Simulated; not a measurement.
# C₃H₁₂AlP: one molecule under many settings, part 2 of 2

Gaussian basis; the settings change from run to run.

## Step 6: wB97/def2-mTZVPP

Set apart from the defaults: relativity set to none.

in.yaml

```yaml
crystal:
  periodic: [false, false, false]
  atoms:
    - {symbol: C, position_ang: [-0.605647, 0.518616, -1.642708]}
    - {symbol: P, position_ang: [0.011185, -0.008740, -0.018068]}
    - {symbol: C, position_ang: [1.775026, 0.422277, -0.044217]}
    - {symbol: C, position_ang: [-0.010535, -1.823023, -0.095128]}
    - {symbol: Al, position_ang: [-1.220120, 0.928694, 1.875574]}
    - {symbol: H, position_ang: [-0.551993, 1.606527, -1.708173]}
    - {symbol: H, position_ang: [-0.026874, 0.076352, -2.456654]}
    - {symbol: H, position_ang: [-1.651946, 0.224294, -1.739393]}
    - {symbol: H, position_ang: [2.242464, 0.066236, 0.875286]}
    - {symbol: H, position_ang: [1.876066, 1.508299, -0.077383]}
    - {symbol: H, position_ang: [2.284597, -0.016751, -0.904847]}
    - {symbol: H, position_ang: [-1.044796, -2.164432, -0.161890]}
    - {symbol: H, position_ang: [0.551874, -2.196855, -0.953614]}
    - {symbol: H, position_ang: [0.420207, -2.223885, 0.823837]}
    - {symbol: H, position_ang: [-0.972500, 2.491222, 1.596855]}
    - {symbol: H, position_ang: [-2.679495, 0.339881, 1.552805]}
    - {symbol: H, position_ang: [-0.397501, 0.251277, 3.077708]}
basis:
  gaussian: {orbitals: def2-mTZVPP}
hamiltonian: {xc: {name: wB97}, pseudopotentials: {relativity: none}}
output: {forces: true}
```

The run is started by

```sh
$ dft run in.yaml --threads 4 --pin off --events-out ev --progress --plain --max-ram 11315MiB
```

Log:

```text
Functional definition: wB97
  name "wB97"
  cite "Chai & Head-Gordon, J. Chem. Phys. 128, 084106 (2008) doi:10.1063/1.2834918"
  cite "Becke, J. Chem. Phys. 107, 8554 (1997) doi:10.1063/1.475007"
  parameter omega = 0.4/bohr
  parameter cx1 = 1.13116
  parameter cx2 = -2.74915
  parameter cx3 = 12.0900
  parameter cx4 = -5.71642
  parameter css1 = -2.55352
  parameter css2 = 11.8926
  parameter css3 = -26.9452
  parameter css4 = 17.0927
  parameter cos1 = 3.99051
  parameter cos2 = -17.0066
  parameter cos3 = 1.07292
  parameter cos4 = 8.88211
  # The coefficients of nought are those of the uniform gas.
  exchange = spin_sum(e_x_unif_sr(omega)*poly(b97_u_x, 1, cx1, cx2, cx3, cx4)) + exact_x_lr(omega)
  correlation = spin_sum(e_c_pw_same_spin*poly(b97_u_same, 1, css1, css2, css3, css4))
      + integral(e_c_pw_opposite_spin*poly(b97_u_opposite, 1, cos1, cos2, cos3, cos4))
1726 factors; their error is unknown
579 factors; integrals over basis functions are off by at most 2.1e-5 eV
mean field evaluation 1: about -19190.4962 eV, gradient 3.4e1 eV
mean field evaluation 2: about -19192.3250 eV, gradient 2.0e1 eV
mean field evaluation 4: about -19193.1615 eV, gradient 4.5e-1 eV
mean field evaluation 8: about -19193.1245 eV, gradient 2.4e-1 eV
mean field evaluation 16: about -19193.1246 eV, gradient 1.7e-5 eV
mean field -19193.12461869 eV, -705.3343201696 hartree, gradient 1.7e-5 eV, S^2 0.000000; 0 other end points of the search recorded, 0 dependent functions left out
the calculation of the forces begins
reference -19193.12460451 eV, -705.3343196486 hartree; 29, 29 occupied and 137, 137 virtual orbitals, 1726 factors
Total energy: -19193.12460451 eV, -705.3343196486 hartree
Atom 0 at    -0.605647     0.518616    -1.642708 Å, force    -0.010872     0.009993    -0.059880 eV/Å
Atom 1 at     0.011185    -0.008740    -0.018068 Å, force    -0.049943     0.035633     0.072450 eV/Å
Atom 2 at     1.775026     0.422277    -0.044217 Å, force     0.062747     0.007891    -0.012265 eV/Å
Atom 3 at    -0.010535    -1.823023    -0.095128 Å, force     0.006533    -0.059586    -0.013239 eV/Å
Atom 4 at    -1.220120     0.928694     1.875574 Å, force    -0.065376     0.048188     0.101347 eV/Å
Atom 5 at    -0.551993     1.606527    -1.708173 Å, force    -0.005537     0.062853    -0.021180 eV/Å
Atom 6 at    -0.026874     0.076352    -2.456654 Å, force     0.023570    -0.017614    -0.038257 eV/Å
Atom 7 at    -1.651946     0.224294    -1.739393 Å, force    -0.062019    -0.008123    -0.022320 eV/Å
Atom 8 at     2.242464     0.066236     0.875286 Å, force     0.043554    -0.012417     0.048028 eV/Å
Atom 9 at     1.876066     1.508299    -0.077383 Å, force     0.024635     0.061126    -0.000574 eV/Å
Atom 10 at     2.284597    -0.016751    -0.904847 Å, force     0.025794    -0.017791    -0.036561 eV/Å
Atom 11 at    -1.044796    -2.164432    -0.161890 Å, force    -0.054457    -0.038100    -0.002650 eV/Å
Atom 12 at     0.551874    -2.196855    -0.953614 Å, force     0.024303    -0.019921    -0.037203 eV/Å
Atom 13 at     0.420207    -2.223885     0.823837 Å, force     0.020863    -0.041071     0.047718 eV/Å
Atom 14 at    -0.972500     2.491222     1.596855 Å, force    -0.018051    -0.093213     0.020551 eV/Å
Atom 15 at    -2.679495     0.339881     1.552805 Å, force     0.086901     0.038749     0.023262 eV/Å
Atom 16 at    -0.397501     0.251277     3.077708 Å, force    -0.052646     0.043405    -0.069228 eV/Å
Dipole moment:     0.633272    -0.481981    -0.974209 e Å
```

Run time: 7.5 s. Hardware: 4 threads of Arm Neoverse V1, shared host.

Largest force 0.130 eV/Å, dipole 6.04 D.

## Step 7: B3LYP/ANO-RCC-VTZP

This run has charge +1, multiplicity 2, restricted open-shell orbitals, a point charge of 1.00 e beside it, D3(BJ) dispersion, relativity set to none.

in.yaml, as its differences from that of step 6:

```diff
@@ -21,4 +21,6 @@
 basis:
-  gaussian: {orbitals: def2-mTZVPP}
-hamiltonian: {xc: {name: wB97}, pseudopotentials: {relativity: none}}
+  gaussian: {orbitals: ANO-RCC-VTZP, point_charges: [{charge: 1.00, position_ang: [5.886, 0.388, 0.155]}]}
+total_charge: 1
+magnetization: {spin_polarized: false, initial_magnetization: 1}
+hamiltonian: {xc: {name: B3LYP}, dispersion: d3bj, pseudopotentials: {relativity: none}}
 output: {forces: true}
```

Launched as before.

Log:

```text
Functional definition: B3LYP
  name "B3LYP"
  cite "Stephens, Devlin, Chabalowski & Frisch, J. Phys. Chem. 98, 11623 (1994) doi:10.1021/j100096a001"
  cite "Becke, Phys. Rev. A 38, 3098 (1988) doi:10.1103/PhysRevA.38.3098"
  cite "Lee, Yang & Parr, Phys. Rev. B 37, 785 (1988) doi:10.1103/PhysRevB.37.785"
  cite "Vosko, Wilk & Nusair, Can. J. Phys. 58, 1200 (1980) doi:10.1139/p80-159"
  parameter a0 = 0.2
  parameter ax = 0.72
  parameter ac = 0.81
  exchange = (1 - a0 - ax)*slater_x + ax*b88_x + a0*exact_x
  correlation = (1 - ac)*vwn_rpa_c + ac*lyp_c
2082 factors; their error is unknown
mean field evaluation 1: about -19155.7015 eV, gradient 9.7e1 eV
mean field evaluation 2: about -19127.9861 eV, gradient 1.2e2 eV
mean field evaluation 4: about -19175.9093 eV, gradient 1.7e1 eV
mean field evaluation 8: about -19176.3993 eV, gradient 1.4e1 eV
mean field evaluation 16: about -19177.5264 eV, gradient 9.4e-2 eV
mean field evaluation 32: about -19176.8795 eV, gradient 8.3e0 eV
mean field evaluation 64: about -19157.8908 eV, gradient 8.1e1 eV
mean field -19177.54573044 eV, -704.7618065863 hartree, gradient 3.2e-5 eV, S^2 0.750000; 8 other end points of the search recorded, 0 dependent functions left out
the calculation of the forces begins
reference -19177.54608259 eV, -704.7618195274 hartree; 29, 28 occupied and 297, 298 virtual orbitals, 2082 factors
WARN: the results are in doubt because the basis set is contracted for relativity, which is off
Total energy: -19178.29382521 eV, -704.7892985620 hartree
Atom 0 at    -0.605647     0.518616    -1.642708 Å, force    -0.499775     0.540816     0.183288 eV/Å
Atom 1 at     0.011185    -0.008740    -0.018068 Å, force     1.097461    -0.393242    -1.080384 eV/Å
Atom 2 at     1.775026     0.422277    -0.044217 Å, force     0.365467     0.318761     0.315821 eV/Å
Atom 3 at    -0.010535    -1.823023    -0.095128 Å, force    -0.323451    -0.194878     0.672725 eV/Å
Atom 4 at    -1.220120     0.928694     1.875574 Å, force     0.136252     0.064747     0.187687 eV/Å
Atom 5 at    -0.551993     1.606527    -1.708173 Å, force    -0.027455    -0.053974    -0.088145 eV/Å
Atom 6 at    -0.026874     0.076352    -2.456654 Å, force     0.041030    -0.102716     0.188490 eV/Å
Atom 7 at    -1.651946     0.224294    -1.739393 Å, force     0.052051     0.008422    -0.089441 eV/Å
Atom 8 at     2.242464     0.066236     0.875286 Å, force    -0.046652    -0.028712     0.005688 eV/Å
Atom 9 at     1.876066     1.508299    -0.077383 Å, force     0.004176    -0.035529    -0.050623 eV/Å
Atom 10 at     2.284597    -0.016751    -0.904847 Å, force    -0.221198    -0.025488    -0.024658 eV/Å
Atom 11 at    -1.044796    -2.164432    -0.161890 Å, force     0.076808    -0.073684    -0.042110 eV/Å
Atom 12 at     0.551874    -2.196855    -0.953614 Å, force    -0.050530     0.218715    -0.028444 eV/Å
Atom 13 at     0.420207    -2.223885     0.823837 Å, force    -0.036732    -0.073041    -0.073230 eV/Å
Atom 14 at    -0.972500     2.491222     1.596855 Å, force    -0.266359     0.182141    -0.486351 eV/Å
Atom 15 at    -2.679495     0.339881     1.552805 Å, force    -0.510498     0.167692     0.422618 eV/Å
Atom 16 at    -0.397501     0.251277     3.077708 Å, force    -0.090740    -0.540537    -0.019796 eV/Å
Dipole moment:    -0.438430    -0.006338     0.024980 e Å
In doubt: the basis set is contracted for relativity, which is off
```

It took 1.9 min on 4 threads of Arm Neoverse V1, shared host; peak memory 2.4 GiB.

Largest force 1.589 eV/Å. The log holds a warning on this run.

## Step 8: wPBEh/x2c-TZVPPall

Set apart from the defaults: multiplicity 3, finite nuclei.

in.yaml, as its differences from that of step 7:

```diff
@@ -21,6 +21,5 @@
 basis:
-  gaussian: {orbitals: ANO-RCC-VTZP, point_charges: [{charge: 1.00, position_ang: [5.886, 0.388, 0.155]}]}
-total_charge: 1
-magnetization: {spin_polarized: false, initial_magnetization: 1}
-hamiltonian: {xc: {name: B3LYP}, dispersion: d3bj, pseudopotentials: {relativity: none}}
+  gaussian: {orbitals: x2c-TZVPPall, nuclear_model: gaussian}
+magnetization: {spin_polarized: true, initial_magnetization: 2}
+hamiltonian: {xc: {name: wPBEh}}
 output: {forces: true}
```

Same command.

Log:

```text
Functional definition: wPBEh
  name "wPBEh"
  cite "Heyd, Scuseria & Ernzerhof, J. Chem. Phys. 118, 8207 (2003) doi:10.1063/1.1564060"
  cite "Krukau, Vydrov, Izmaylov & Scuseria, J. Chem. Phys. 125, 224106 (2006) doi:10.1063/1.2404663"
  cite "Heyd & Scuseria, J. Chem. Phys. 120, 7274 (2004) doi:10.1063/1.1668634"
  cite "Ernzerhof & Perdew, J. Chem. Phys. 109, 3313 (1998) doi:10.1063/1.476928"
  cite "Perdew, Burke & Ernzerhof, Phys. Rev. Lett. 77, 3865 (1996) doi:10.1103/PhysRevLett.77.3865"
  parent pbe
  parameter a = 0.25
  parameter omega = 0.11/bohr
  exchange = wpbe_x - a*pbe_x_sr(omega) + a*exact_x_sr(omega)
  correlation = pbe_c
1836 factors; their error is unknown
151 factors; integrals over basis functions are off by at most 7.6e-7 eV
mean field evaluation 1: about -19202.0151 eV, gradient 5.3e1 eV
mean field evaluation 2: about -19191.6533 eV, gradient 6.4e1 eV
mean field evaluation 4: about -19214.0792 eV, gradient 8.4e0 eV
mean field evaluation 8: about -19214.5358 eV, gradient 2.3e-1 eV
mean field evaluation 16: about -19214.5738 eV, gradient 1.9e-2 eV
mean field evaluation 32: about -19214.5752 eV, gradient 5.9e-5 eV
mean field evaluation 64: about -19214.5724 eV, gradient 1.0e-1 eV
mean field evaluation 96: about -19214.5717 eV, gradient 2.7e-2 eV
mean field evaluation 128: about -19214.4243 eV, gradient 4.3e0 eV
mean field -19214.57517343 eV, -706.1226135167 hartree, gradient 4.0e-8 eV, S^2 2.006235; 10 other end points of the search recorded, 0 dependent functions left out
the calculation of the forces begins
reference -19214.57523477 eV, -706.1226157709 hartree; 30, 28 occupied and 315, 317 virtual orbitals, 1836 factors
Total energy: -19214.57523477 eV, -706.1226157709 hartree
Relativity: scalar
Atom 0 at    -0.605647     0.518616    -1.642708 Å, force    -0.856974     0.668932     0.522789 eV/Å
Atom 1 at     0.011185    -0.008740    -0.018068 Å, force    -0.775948     0.642442    -1.004188 eV/Å
Atom 2 at     1.775026     0.422277    -0.044217 Å, force     0.988440     0.014062     0.479952 eV/Å
Atom 3 at    -0.010535    -1.823023    -0.095128 Å, force     0.198434    -0.979232     0.454069 eV/Å
Atom 4 at    -1.220120     0.928694     1.875574 Å, force    -0.349172     0.270019     0.405226 eV/Å
Atom 5 at    -0.551993     1.606527    -1.708173 Å, force     0.053225    -0.062437    -0.153956 eV/Å
Atom 6 at    -0.026874     0.076352    -2.456654 Å, force     0.150874    -0.126005     0.255666 eV/Å
Atom 7 at    -1.651946     0.224294    -1.739393 Å, force     0.075894    -0.033570    -0.153377 eV/Å
Atom 8 at     2.242464     0.066236     0.875286 Å, force     0.106181    -0.013125    -0.012384 eV/Å
Atom 9 at     1.876066     1.508299    -0.077383 Å, force    -0.131055    -0.166662    -0.038830 eV/Å
Atom 10 at     2.284597    -0.016751    -0.904847 Å, force     0.222635    -0.254670    -0.239427 eV/Å
Atom 11 at    -1.044796    -2.164432    -0.161890 Å, force     0.132643     0.165892    -0.030514 eV/Å
Atom 12 at     0.551874    -2.196855    -0.953614 Å, force     0.304254    -0.154641    -0.238293 eV/Å
Atom 13 at     0.420207    -2.223885     0.823837 Å, force     0.036896    -0.099286    -0.014071 eV/Å
Atom 14 at    -0.972500     2.491222     1.596855 Å, force    -0.123122     0.161067    -0.005113 eV/Å
Atom 15 at    -2.679495     0.339881     1.552805 Å, force    -0.183880     0.082726    -0.006189 eV/Å
Atom 16 at    -0.397501     0.251277     3.077708 Å, force     0.150676    -0.115512    -0.221360 eV/Å
Dipole moment:     0.405301    -0.304683    -0.778637 e Å
```

Wall time 3.6 min (4 threads of Arm Neoverse V1, shared host); peak memory 2.6 GiB.

Largest force 1.422 eV/Å, dipole 4.46 D, ⟨S²⟩ 2.006.

## Step 9: The runs in one table

```tsv
level	charge	multiplicity	geometry	functions	energy (eV)	time
wB97M-V/def2-TZVPP	0	1	shaken	345	-19190.919	10 s
r2SCAN50/ANO-RCC-VTZP	0	1	shaken	326	-19221.487	30 s
HSE06/cc-pVDZ	0	3	relaxed, point charge	138	-19175.350	58 s
BHLYP/6-31G*	0	3	scaled	107	-19179.379	41 s
wB97/def2-mTZVPP	0	1	relaxed	166	-19193.125	7.5 s
B3LYP/ANO-RCC-VTZP	1	2	relaxed, point charge	326	-19178.294	1.9 min
wPBEh/x2c-TZVPPall	0	3	relaxed	345	-19214.575	3.6 min
```

## Step 10: What came out

This closing draws on all 2 parts.

| quantity | value |
| --- | --- |
| runs | 7 |
| quickest | wB97/def2-mTZVPP, 7.5 s |
| slowest | wPBEh/x2c-TZVPPall, 3.6 min |

In words: The runs differ in state or geometry as well as level, so their energies can't be set against each other. Run time spans a factor of 29, from wB97/def2-mTZVPP to wPBEh/x2c-TZVPPall. The jobs differ in tasks and options as well as level. At the PBE0-D4/def2-TZVP geometry and in the same state, the sound runs without point charges leave forces up to 0.13 eV/Å (wB97/def2-mTZVPP), against 26.3 eV/Å where the atoms were moved.
